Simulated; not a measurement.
# CH₇NSSi: one molecule under many settings, part 2 of 2

Gaussian basis; the settings change from run to run. Earlier steps stand in the parts before.

### 9 revPBE0/6-31++G**

Options: atoms shaken by 0.15 Å, high accuracy.

in.yaml reads:

```yaml
crystal:
  periodic: [false, false, false]
  atoms:
    - {symbol: C, position_ang: [0.269817, 1.809190, -0.294672]}
    - {symbol: N, position_ang: [0.255462, 0.391256, -0.472000]}
    - {symbol: Si, position_ang: [-0.185091, -1.068757, 0.488954]}
    - {symbol: S, position_ang: [-0.970624, -2.251800, -0.542107]}
    - {symbol: H, position_ang: [1.307659, 2.236423, 0.082866]}
    - {symbol: H, position_ang: [-0.000305, 2.254538, -1.200862]}
    - {symbol: H, position_ang: [-0.454127, 1.964933, 0.531731]}
    - {symbol: H, position_ang: [1.290267, 0.071094, -0.901265]}
    - {symbol: H, position_ang: [-1.524468, -0.562972, 1.090161]}
    - {symbol: H, position_ang: [0.557480, -1.145939, 1.368595]}
    - {symbol: H, position_ang: [-0.356134, -3.272998, 0.132982]}
basis:
  gaussian: {orbitals: "6-31++G**"}
hamiltonian: {xc: {name: revPBE0}}
accuracy: high
output: {forces: true}
```

Command:

```sh
> dft run in.yaml --threads 4 --pin off --events-out ev --progress --plain --max-ram 10444MiB
```

Output, cut to the lines that bear on the results:

```text
Functional definition: revPBE0
  name "revPBE0"
  cite "Zhang & Yang, Phys. Rev. Lett. 80, 890 (1998) doi:10.1103/PhysRevLett.80.890"
  cite "Adamo & Barone, J. Chem. Phys. 110, 6158 (1999) doi:10.1063/1.478522"
  cite "Perdew, Burke & Ernzerhof, Phys. Rev. Lett. 77, 3865 (1996) doi:10.1103/PhysRevLett.77.3865"
[...]
2751 factors; integrals over basis functions are off by at most 4.0e-9 eV
[...]
mean field -21344.65352502 eV, -784.4015491186 hartree, gradient 1.9e-8 eV, S^2 0.000000; 0 other end points of the search recorded, 0 dependent functions left out
[...]
reference -21344.65353152 eV, -784.4015493576 hartree; 25, 25 occupied and 101, 101 virtual orbitals, 2751 factors
Total energy: -21344.65353152 eV, -784.4015493576 hartree
Atom 0 at     0.269817     1.809190    -0.294672 Å, force     1.502370    -0.230749     3.397270 eV/Å
Atom 1 at     0.255462     0.391256    -0.472000 Å, force     4.605629    -3.644683    -1.806228 eV/Å
Atom 2 at    -0.185091    -1.068757     0.488954 Å, force    -4.981541    14.376046    -1.295853 eV/Å
Atom 3 at    -0.970624    -2.251800    -0.542107 Å, force    -4.682146   -11.311051    -8.437404 eV/Å
Atom 4 at     1.307659     2.236423     0.082866 Å, force    -1.865132    -0.685058    -0.709916 eV/Å
Atom 5 at    -0.000305     2.254538    -1.200862 Å, force    -0.546427     1.299579    -1.372953 eV/Å
Atom 6 at    -0.454127     1.964933     0.531731 Å, force     0.115808     0.738687    -0.580053 eV/Å
Atom 7 at     1.290267     0.071094    -0.901265 Å, force    -3.472514     1.139674     0.919980 eV/Å
Atom 8 at    -1.524468    -0.562972     1.090161 Å, force     0.889292     0.543721     0.629749 eV/Å
Atom 9 at     0.557480    -1.145939     1.368595 Å, force     8.779838    -2.183041     9.815350 eV/Å
Atom 10 at    -0.356134    -3.272998     0.132982 Å, force    -0.345178    -0.043124    -0.559943 eV/Å
Dipole moment:     0.421530    -0.327217     0.121354 e Å
```

Wall time 4.9 s (4 threads of Intel Xeon Platinum 8488C, shared host); peak memory 0.61 GiB.

Largest force 15.270 eV/Å, dipole 2.63 D.

### 10 BLYP/ANO-RCC-VTZP

Options: charge +1, multiplicity 2, restricted open-shell orbitals, D3(BJ) with three-body dispersion, the search for lower states set to light.

in.yaml reads:

```yaml
crystal:
  periodic: [false, false, false]
  atoms:
    - {symbol: C, position_ang: [0.262866, 1.755344, -0.229053]}
    - {symbol: N, position_ang: [0.358977, 0.336983, -0.494225]}
    - {symbol: Si, position_ang: [-0.300790, -0.896201, 0.479866]}
    - {symbol: S, position_ang: [-0.736425, -2.537757, -0.821895]}
    - {symbol: H, position_ang: [1.149466, 2.162805, 0.271779]}
    - {symbol: H, position_ang: [0.105001, 2.319230, -1.153171]}
    - {symbol: H, position_ang: [-0.596005, 1.947221, 0.418206]}
    - {symbol: H, position_ang: [1.062327, 0.086599, -1.170884]}
    - {symbol: H, position_ang: [-1.504020, -0.302272, 1.118877]}
    - {symbol: H, position_ang: [0.561423, -1.462819, 1.558044]}
    - {symbol: H, position_ang: [-0.297519, -3.466131, 0.042955]}
basis:
  gaussian: {orbitals: ANO-RCC-VTZP}
total_charge: 1
magnetization: {spin_polarized: false, initial_magnetization: 1}
hamiltonian: {xc: {name: BLYP}, dispersion: d3bjatm}
scf: {lower_state_search: light}
output: {forces: true}
```

Launched as before.

Output, cut to the lines that bear on the results:

```text
Functional definition: BLYP
  name "BLYP"
  cite "Becke, Phys. Rev. A 38, 3098 (1988) doi:10.1103/PhysRevA.38.3098"
  cite "Lee, Yang & Parr, Phys. Rev. B 37, 785 (1988) doi:10.1103/PhysRevB.37.785"
[...]
1538 factors; their error is unknown
[...]
mean field -21395.10451721 eV, -786.2555888848 hartree, gradient 6.3e-5 eV, S^2 0.750000; 3 other end points of the search recorded, 0 dependent functions left out
[...]
reference -21395.10491842 eV, -786.2556036289 hartree; 25, 24 occupied and 201, 202 virtual orbitals, 1538 factors
Total energy: -21395.62565410 eV, -786.2747403123 hartree
Relativity: scalar
Atom 0 at     0.262866     1.755344    -0.229053 Å, force    -0.967457     0.342737     0.011067 eV/Å
Atom 1 at     0.358977     0.336983    -0.494225 Å, force     1.059656     0.852718     0.015729 eV/Å
Atom 2 at    -0.300790    -0.896201     0.479866 Å, force    -1.142792    -0.847806     1.390893 eV/Å
Atom 3 at    -0.736425    -2.537757    -0.821895 Å, force    -0.351625    -0.093579    -0.675151 eV/Å
Atom 4 at     1.149466     2.162805     0.271779 Å, force     0.388136    -0.125077    -0.061560 eV/Å
Atom 5 at     0.105001     2.319230    -1.153171 Å, force     0.162820     0.069670    -0.192511 eV/Å
Atom 6 at    -0.596005     1.947221     0.418206 Å, force    -0.016202     0.009855     0.074602 eV/Å
Atom 7 at     1.062327     0.086599    -1.170884 Å, force     0.400762    -0.075780    -0.555831 eV/Å
Atom 8 at    -1.504020    -0.302272     1.118877 Å, force    -0.030682    -0.040502    -0.111650 eV/Å
Atom 9 at     0.561423    -1.462819     1.558044 Å, force     0.338486     0.201803    -0.137674 eV/Å
Atom 10 at    -0.297519    -3.466131     0.042955 Å, force     0.158897    -0.294039     0.242086 eV/Å
Dipole moment:     0.318311     0.350465     0.111642 e Å
```

Wall time 16 s (4 threads of Intel Xeon Platinum 8488C, shared host); peak memory 1 GiB.

Largest force 1.990 eV/Å.

### 11 The runs in one table

```csv
level,charge,multiplicity,geometry,functions,energy (eV),time
revPBE0/6-31++G**,0,1,relaxed,126,-21350.829,0.95 s
LC-wPBE/cc-pVDZ,0,3,shaken,99,-21340.338,19 s
SPW92/x2c-TZVPPall,0,3,shaken,244,-21304.874,6.5 s
wB97X-V/def2-SVP,1,2,"relaxed, point charge",99,-21333.320,14 s
rPW86-PBE/def2-mTZVP,0,1,shaken,103,-21379.504,1.8 s
B3LYP/cc-pVTZ,0,1,relaxed,226,-21358.781,2.5 s
PBE0/cc-pVTZ-DK,0,1,relaxed,226,-21394.285,2.7 s
revPBE0/6-31++G**,0,1,shaken,126,-21344.654,4.9 s
BLYP/ANO-RCC-VTZP,1,2,relaxed,226,-21395.626,16 s
```

### 12 Outcome

The summary covers parts 1 to 2.

| quantity | value |
| --- | --- |
| runs | 9 |
| quickest | revPBE0/6-31++G**, 0.95 s |
| slowest | LC-wPBE/cc-pVDZ, 19 s |
| spread of total energies, same state and geometry | 43.5 eV |
| dipole, same state and geometry | 1.64 to 1.64 D |

**Reading.** LC-wPBE/cc-pVDZ took 20 times as long as revPBE0/6-31++G**. The jobs differ in tasks and options as well as level. Total energies at one charge and spin differ by 43 eV between levels, so only differences within one level mean anything. Some of these runs are scalar-relativistic and others not, which shifts the totals of all-electron atoms past neon by several eV an atom and more; core potentials, where a basis has them, take the core out of the total altogether. At the PBE0-D4/def2-TZVP geometry and in the same state, the sound runs without point charges leave forces up to 0.37 eV/Å (B3LYP/cc-pVTZ), against 15.3 eV/Å where the atoms were moved.
